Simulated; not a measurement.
# C₂H₅BO₂: single points with varied inputs

Aim: run C₂H₅BO₂ under a spread of inputs, and see what each costs and gives.

The runs use an electronic-structure code, Gaussian basis; the settings change from run to run.

### Step 1. The geometry

The structure was relaxed beforehand with PBE0-D4 in a triple-zeta def2 set.

SMILES `COBC=O`, 10 atoms, charge 0, spin multiplicity 1.

Atoms are counted from 1 here; the program's logs count them from 0.

Bond lengths: C1–O2 1.416 Å, C1–H6 1.091 Å, C1–H7 1.093 Å, C1–H8 1.091 Å, O2–B3 1.336 Å, B3–C4 1.599 Å, B3–H9 1.199 Å, C4–O5 1.209 Å, C4–H10 1.117 Å. Angles: O2–C1–H6 108.6°, O2–C1–H7 111.2°, O2–C1–H8 108.6°, H6–C1–H7 109.7°, H6–C1–H8 108.8°, H7–C1–H8 109.8°, C1–O2–B3 122.7°, O2–B3–C4 115.9°, O2–B3–H9 122.2°, C4–B3–H9 121.9°, B3–C4–O5 122.6°, B3–C4–H10 118.2°, O5–C4–H10 119.2°.

### Step 2. rPW86-PBE/cc-pVTZ-DK

Options: D3(BJ) dispersion, high accuracy.

in.yaml

```yaml
crystal:
  periodic: [false, false, false]
  atoms:
    - {symbol: C, position_ang: [-0.887580, 0.490610, 1.419360]}
    - {symbol: O, position_ang: [-0.518408, 0.354769, 0.059461]}
    - {symbol: B, position_ang: [0.547421, -0.349047, -0.332978]}
    - {symbol: C, position_ang: [0.812208, -0.393974, -1.909259]}
    - {symbol: O, position_ang: [1.741152, -0.995153, -2.396717]}
    - {symbol: H, position_ang: [-1.896249, 0.094945, 1.548009]}
    - {symbol: H, position_ang: [-0.194641, -0.045510, 2.072256]}
    - {symbol: H, position_ang: [-0.889922, 1.551194, 1.675608]}
    - {symbol: H, position_ang: [1.262900, -0.913255, 0.446581]}
    - {symbol: H, position_ang: [0.106319, 0.154218, -2.579420]}
basis:
  gaussian: {orbitals: cc-pVTZ-DK}
hamiltonian: {xc: {name: rPW86-PBE}, dispersion: d3bj}
accuracy: high
output: {forces: true}
```

Command:

```sh
$ dft run in.yaml --threads 2 --pin off --events-out ev --progress --plain --max-ram 4352MiB
```

Standard output:

```text
Functional definition: rPW86-PBE
  name "rPW86-PBE"
  cite "Murray, Lee & Langreth, J. Chem. Theory Comput. 5, 2754 (2009) doi:10.1021/ct900365q"
  cite "Perdew, Burke & Ernzerhof, Phys. Rev. Lett. 77, 3865 (1996) doi:10.1103/PhysRevLett.77.3865"
  parent pbe
  exchange = rpw86_x
  correlation = pbe_c
3959 factors; integrals over basis functions are off by at most 1.7e-8 eV
mean field evaluation 1: about -6937.1827 eV, gradient 7.0e1 eV
mean field evaluation 2: about -6915.8950 eV, gradient 1.3e2 eV
mean field evaluation 4: about -6946.5252 eV, gradient 9.2e0 eV
mean field evaluation 8: about -6946.7002 eV, gradient 4.5e-1 eV
mean field evaluation 16: about -6946.6946 eV, gradient 4.2e-5 eV
mean field -6946.69461833 eV, -255.2863185848 hartree, gradient 5.1e-8 eV, S^2 0.000000; 0 other end points of the search recorded, 0 dependent functions left out
the calculation of the forces begins
reference -6946.69463206 eV, -255.2863190895 hartree; 19, 19 occupied and 201, 201 virtual orbitals, 3959 factors
Total energy: -6946.84707160 eV, -255.2919211392 hartree
Relativity: scalar
Atom 0 at    -0.887580     0.490610     1.419360 Å, force    -0.201179     0.080922     0.668273 eV/Å
Atom 1 at    -0.518408     0.354769     0.059461 Å, force    -0.270128     0.233954    -0.537584 eV/Å
Atom 2 at     0.547421    -0.349047    -0.332978 Å, force     0.464663    -0.306560    -0.173071 eV/Å
Atom 3 at     0.812208    -0.393974    -1.909259 Å, force    -0.786384     0.498322     0.530875 eV/Å
Atom 4 at     1.741152    -0.995153    -2.396717 Å, force     1.016179    -0.656937    -0.539776 eV/Å
Atom 5 at    -1.896249     0.094945     1.548009 Å, force    -0.097075    -0.025072     0.026177 eV/Å
Atom 6 at    -0.194641    -0.045510     2.072256 Å, force     0.055159    -0.045757     0.087925 eV/Å
Atom 7 at    -0.889922     1.551194     1.675608 Å, force    -0.013338     0.095748     0.037192 eV/Å
Atom 8 at     1.262900    -0.913255     0.446581 Å, force    -0.006377     0.004995    -0.005721 eV/Å
Atom 9 at     0.106319     0.154218    -2.579420 Å, force    -0.161520     0.120386    -0.094291 eV/Å
Dipole moment:    -0.470175     0.273311     0.596819 e Å
```

Wall time 32 s (2 threads of Arm Neoverse V1, shared host); peak memory 1.3 GiB.

Largest force 1.325 eV/Å, dipole 3.88 D.

### Step 3. wB97M-V/def2-SVPD

Set apart from the defaults: charge -1, multiplicity 2, atoms shaken by 0.08 Å, high accuracy.

in.yaml

```yaml
crystal:
  periodic: [false, false, false]
  atoms:
    - {symbol: C, position_ang: [-0.813255, 0.468709, 1.365798]}
    - {symbol: O, position_ang: [-0.476390, 0.247410, 0.100602]}
    - {symbol: B, position_ang: [0.582371, -0.254972, -0.350455]}
    - {symbol: C, position_ang: [0.828375, -0.403268, -1.996270]}
    - {symbol: O, position_ang: [1.696411, -1.029598, -2.379522]}
    - {symbol: H, position_ang: [-1.871123, 0.194228, 1.627630]}
    - {symbol: H, position_ang: [-0.308385, 0.036559, 2.221837]}
    - {symbol: H, position_ang: [-0.865361, 1.641547, 1.824658]}
    - {symbol: H, position_ang: [1.058917, -0.956017, 0.331924]}
    - {symbol: H, position_ang: [0.036784, 0.067389, -2.471528]}
basis:
  gaussian: {orbitals: def2-SVPD}
total_charge: -1
magnetization: {spin_polarized: true, initial_magnetization: 1}
hamiltonian: {xc: {name: wB97M-V}}
accuracy: high
output: {forces: true}
```

Same command.

Standard output:

```text
Functional definition: wB97M-V
  name "wB97M-V"
  cite "Mardirossian & Head-Gordon, J. Chem. Phys. 144, 214110 (2016) doi:10.1063/1.4952647"
  cite "Becke, J. Chem. Phys. 107, 8554 (1997) doi:10.1063/1.475007"
  cite "Vydrov & Van Voorhis, J. Chem. Phys. 133, 244103 (2010) doi:10.1063/1.3521275"
  # Of w^i u^j: cxij and so on, Table III.
  parameter omega = 0.3/bohr
  parameter cx = 0.15
  parameter cx01 = 1.007
  parameter cx10 = 0.259
  parameter css00 = 0.443
  parameter css04 = -1.437
  parameter css10 = -4.535
  parameter css20 = -3.390
  parameter css43 = 4.278
  parameter cos00 = 1.000
  parameter cos10 = 1.358
  parameter cos20 = 2.924
  parameter cos21 = -8.812
  parameter cos60 = -1.390
  parameter cos61 = 9.142
  parameter b = 6.0
  parameter c = 0.01
  gx(w, u) = 1 - cx + cx01*u + cx10*w
  gss(w, u) = css00 + css04*u^4 + css10*w + css20*w^2 + css43*w^4*u^3
  gos(w, u) = cos00 + cos10*w + (cos20 + cos21*u)*w^2 + (cos60 + cos61*u)*w^6
  exchange = spin_sum(e_x_unif_sr(omega)*gx(b97_w, b97_u_x)) + cx*exact_x_sr(omega) + exact_x_lr(omega)
  correlation = spin_sum(e_c_pw_mod_same_spin*gss(b97_w, b97_u_same))
      + integral(e_c_pw_mod_opposite_spin*gos(b97_w_opposite, b97_u_opposite)) + vv10(b, c)
2940 factors; integrals over basis functions are off by at most 3.5e-9 eV
540 factors; integrals over basis functions are off by at most 1.9e-9 eV
mean field evaluation 1: about -6913.2757 eV, gradient 2.3e1 eV
mean field evaluation 2: about -6913.2114 eV, gradient 2.7e1 eV
mean field evaluation 4: about -6915.8382 eV, gradient 1.6e0 eV
mean field evaluation 8: about -6915.9952 eV, gradient 3.6e-1 eV
mean field evaluation 16: about -6916.0046 eV, gradient 1.4e-2 eV
mean field evaluation 32: about -6916.0047 eV, gradient 8.4e-6 eV
mean field -6916.00465668 eV, -254.1584832968 hartree, gradient 7.5e-8 eV, S^2 0.753637; 2 other end points of the search recorded, 0 dependent functions left out
the calculation of the forces begins
reference -6916.00466086 eV, -254.1584834503 hartree; 20, 19 occupied and 126, 127 virtual orbitals, 2940 factors
Total energy: -6916.00466086 eV, -254.1584834503 hartree
Atom 0 at    -0.813255     0.468709     1.365798 Å, force    -2.704210     3.027168     3.388005 eV/Å
Atom 1 at    -0.476390     0.247410     0.100602 Å, force    -6.900981     4.049116     2.035948 eV/Å
Atom 2 at     0.582371    -0.254972    -0.350455 Å, force     4.919816    -1.439413    -6.866103 eV/Å
Atom 3 at     0.828375    -0.403268    -1.996270 Å, force    -6.098231     4.581878    10.471095 eV/Å
Atom 4 at     1.696411    -1.029598    -2.379522 Å, force     8.451282    -6.049250    -5.709310 eV/Å
Atom 5 at    -1.871123     0.194228     1.627630 Å, force     0.252403    -0.102897    -0.752480 eV/Å
Atom 6 at    -0.308385     0.036559     2.221837 Å, force     1.327323    -0.935395    -0.204971 eV/Å
Atom 7 at    -0.865361     1.641547     1.824658 Å, force     0.521434    -2.049106    -1.819280 eV/Å
Atom 8 at     1.058917    -0.956017     0.331924 Å, force     2.526857    -2.550751     2.431628 eV/Å
Atom 9 at     0.036784     0.067389    -2.471528 Å, force    -2.295693     1.468651    -2.974533 eV/Å
Dipole moment:    -0.838098     0.183113     0.711492 e Å
```

Run time: 2.4 min. Hardware: 2 threads of Arm Neoverse V1, shared host; peak memory 1.6 GiB.

Largest force 12.955 eV/Å, ⟨S²⟩ 0.754.

### Step 4. HSE06/def2-TZVP

This run has coordinates scaled by 1.12, density fitting with cc-pVTZ-jkfit, D4 dispersion.

in.yaml

```yaml
crystal:
  periodic: [false, false, false]
  atoms:
    - {symbol: C, position_ang: [-0.994089, 0.549483, 1.589683]}
    - {symbol: O, position_ang: [-0.580617, 0.397342, 0.066596]}
    - {symbol: B, position_ang: [0.613111, -0.390932, -0.372935]}
    - {symbol: C, position_ang: [0.909673, -0.441251, -2.138370]}
    - {symbol: O, position_ang: [1.950090, -1.114571, -2.684323]}
    - {symbol: H, position_ang: [-2.123799, 0.106339, 1.733771]}
    - {symbol: H, position_ang: [-0.217998, -0.050971, 2.320926]}
    - {symbol: H, position_ang: [-0.996713, 1.737337, 1.876681]}
    - {symbol: H, position_ang: [1.414448, -1.022845, 0.500170]}
    - {symbol: H, position_ang: [0.119077, 0.172724, -2.888950]}
basis:
  gaussian: {orbitals: def2-TZVP, fitting: {mean_field: cc-pVTZ-jkfit}}
hamiltonian: {xc: {name: HSE06}, dispersion: d4}
output: {forces: true}
```

Launched as before.

Standard output:

```text
Functional definition: HSE06
  name "HSE06"
  cite "Heyd, Scuseria & Ernzerhof, J. Chem. Phys. 118, 8207 (2003) doi:10.1063/1.1564060"
  cite "Krukau, Vydrov, Izmaylov & Scuseria, J. Chem. Phys. 125, 224106 (2006) doi:10.1063/1.2404663"
  cite "Heyd & Scuseria, J. Chem. Phys. 120, 7274 (2004) doi:10.1063/1.1668634"
  cite "Ernzerhof & Perdew, J. Chem. Phys. 109, 3313 (1998) doi:10.1063/1.476928"
  cite "Perdew, Burke & Ernzerhof, Phys. Rev. Lett. 77, 3865 (1996) doi:10.1103/PhysRevLett.77.3865"
  parent pbe
  parameter a = 0.25
  parameter omega = 0.11/bohr
  # The whole range is PBE's own exchange, as in plane waves. The composition of these papers is wPBEh.
  exchange = pbe_x - a*pbe_x_sr(omega) + a*exact_x_sr(omega)
  correlation = pbe_c
545 factors; integrals over basis functions are off by at most 7.0e-1 eV
545 factors; integrals over basis functions are off by at most 1.8e-7 eV
mean field evaluation 1: about -6911.3734 eV, gradient 5.5e1 eV
mean field evaluation 2: about -6887.8953 eV, gradient 1.2e2 eV
mean field evaluation 4: about -6917.0331 eV, gradient 9.8e0 eV
mean field evaluation 8: about -6917.2187 eV, gradient 9.2e-2 eV
mean field evaluation 16: about -6917.2168 eV, gradient 3.2e-5 eV
mean field -6917.21678461 eV, -254.2030281763 hartree, gradient 3.2e-5 eV, S^2 0.000000; 0 other end points of the search recorded, 0 dependent functions left out
the calculation of the forces begins
reference -6917.21682850 eV, -254.2030297894 hartree; 19, 19 occupied and 166, 166 virtual orbitals, 545 factors
Total energy: -6917.32550334 eV, -254.2070235160 hartree
Atom 0 at    -0.994089     0.549483     1.589683 Å, force     0.208509    -0.150166     0.064694 eV/Å
Atom 1 at    -0.580617     0.397342     0.066596 Å, force     2.629714    -1.954088     1.494871 eV/Å
Atom 2 at     0.613111    -0.390932    -0.372935 Å, force    -1.718669     1.118416     0.814553 eV/Å
Atom 3 at     0.909673    -0.441251    -2.138370 Å, force     3.608772    -2.300660    -2.298374 eV/Å
Atom 4 at     1.950090    -1.114571    -2.684323 Å, force    -6.446975     4.162897     3.490748 eV/Å
Atom 5 at    -2.123799     0.106339     1.733771 Å, force     2.998352     1.089579    -0.637915 eV/Å
Atom 6 at    -0.217998    -0.050971     2.320926 Å, force    -1.936881     1.518912    -2.055890 eV/Å
Atom 7 at    -0.996713     1.737337     1.876681 Å, force     0.108525    -3.092719    -1.004268 eV/Å
Atom 8 at     1.414448    -1.022845     0.500170 Å, force    -1.501552     1.185175    -1.647455 eV/Å
Atom 9 at     0.119077     0.172724    -2.888950 Å, force     2.050205    -1.577347     1.779037 eV/Å
Dipole moment:    -0.518053     0.296002     0.716502 e Å
```

It took 3.2 s on 2 threads of Arm Neoverse V1, shared host.

Largest force 8.431 eV/Å, dipole 4.48 D.

### Step 5. PBE/cc-pVDZ

This run has density fitting with cc-pVTZ-jkfit, a point charge of 1.00 e beside it, D3(BJ) with three-body dispersion.

in.yaml

```yaml
crystal:
  periodic: [false, false, false]
  atoms:
    - {symbol: C, position_ang: [-0.887580, 0.490610, 1.419360]}
    - {symbol: O, position_ang: [-0.518408, 0.354769, 0.059461]}
    - {symbol: B, position_ang: [0.547421, -0.349047, -0.332978]}
    - {symbol: C, position_ang: [0.812208, -0.393974, -1.909259]}
    - {symbol: O, position_ang: [1.741152, -0.995153, -2.396717]}
    - {symbol: H, position_ang: [-1.896249, 0.094945, 1.548009]}
    - {symbol: H, position_ang: [-0.194641, -0.045510, 2.072256]}
    - {symbol: H, position_ang: [-0.889922, 1.551194, 1.675608]}
    - {symbol: H, position_ang: [1.262900, -0.913255, 0.446581]}
    - {symbol: H, position_ang: [0.106319, 0.154218, -2.579420]}
basis:
  gaussian: {orbitals: cc-pVDZ, fitting: {mean_field: cc-pVTZ-jkfit}, point_charges: [{charge: 1.00, position_ang: [5.532, -0.244, 0.160]}]}
hamiltonian: {xc: {name: PBE}, dispersion: d3bjatm}
output: {forces: true}
```

Launched as before.

Standard output:

```text
Functional definition: PBE
  name "PBE"
  cite "Perdew, Burke & Ernzerhof, Phys. Rev. Lett. 77, 3865 (1996) doi:10.1103/PhysRevLett.77.3865"
  parent pbe
  parameter kappa = 0.804
  parameter beta = 0.06672455060314922
  exchange = pbe_x(kappa = kappa, mu = beta*pi^2/3)
  correlation = pbe_c(beta = beta)
545 factors; integrals over basis functions are off by at most 1.0e-1 eV
mean field evaluation 1: about -6911.4751 eV, gradient 5.5e1 eV
mean field evaluation 2: about -6898.7834 eV, gradient 9.7e1 eV
mean field evaluation 4: about -6917.9586 eV, gradient 6.1e0 eV
mean field evaluation 8: about -6918.0359 eV, gradient 3.0e-1 eV
mean field -6918.03608721 eV, -254.2331369917 hartree, gradient 8.3e-5 eV, S^2 0.000000; 0 other end points of the search recorded, 0 dependent functions left out
the calculation of the forces begins
reference -6918.03611950 eV, -254.2331381782 hartree; 19, 19 occupied and 76, 76 virtual orbitals, 545 factors
Total energy: -6918.18849942 eV, -254.2387380372 hartree
Atom 0 at    -0.887580     0.490610     1.419360 Å, force    -0.002683    -0.022134     0.100574 eV/Å
Atom 1 at    -0.518408     0.354769     0.059461 Å, force    -0.178810     0.201113    -0.406026 eV/Å
Atom 2 at     0.547421    -0.349047    -0.332978 Å, force    -0.082852     0.012300    -0.455196 eV/Å
Atom 3 at     0.812208    -0.393974    -1.909259 Å, force    -1.075906     0.647406     0.805483 eV/Å
Atom 4 at     1.741152    -0.995153    -2.396717 Å, force     1.678066    -0.937217    -0.613278 eV/Å
Atom 5 at    -1.896249     0.094945     1.548009 Å, force    -0.519176    -0.175822     0.064067 eV/Å
Atom 6 at    -0.194641    -0.045510     2.072256 Å, force     0.339210    -0.292242     0.374234 eV/Å
Atom 7 at    -0.889922     1.551194     1.675608 Å, force    -0.047946     0.554943     0.119143 eV/Å
Atom 8 at     1.262900    -0.913255     0.446581 Å, force     0.403958    -0.231676     0.375184 eV/Å
Atom 9 at     0.106319     0.154218    -2.579420 Å, force    -0.438464     0.295850    -0.285026 eV/Å
Dipole moment:    -0.640364     0.308334     0.589415 e Å
```

Run time: 1.1 s. Hardware: 2 threads of Arm Neoverse V1, shared host.

Largest force 2.018 eV/Å, dipole 4.43 D.

(Part 1 of 2 ends here.)
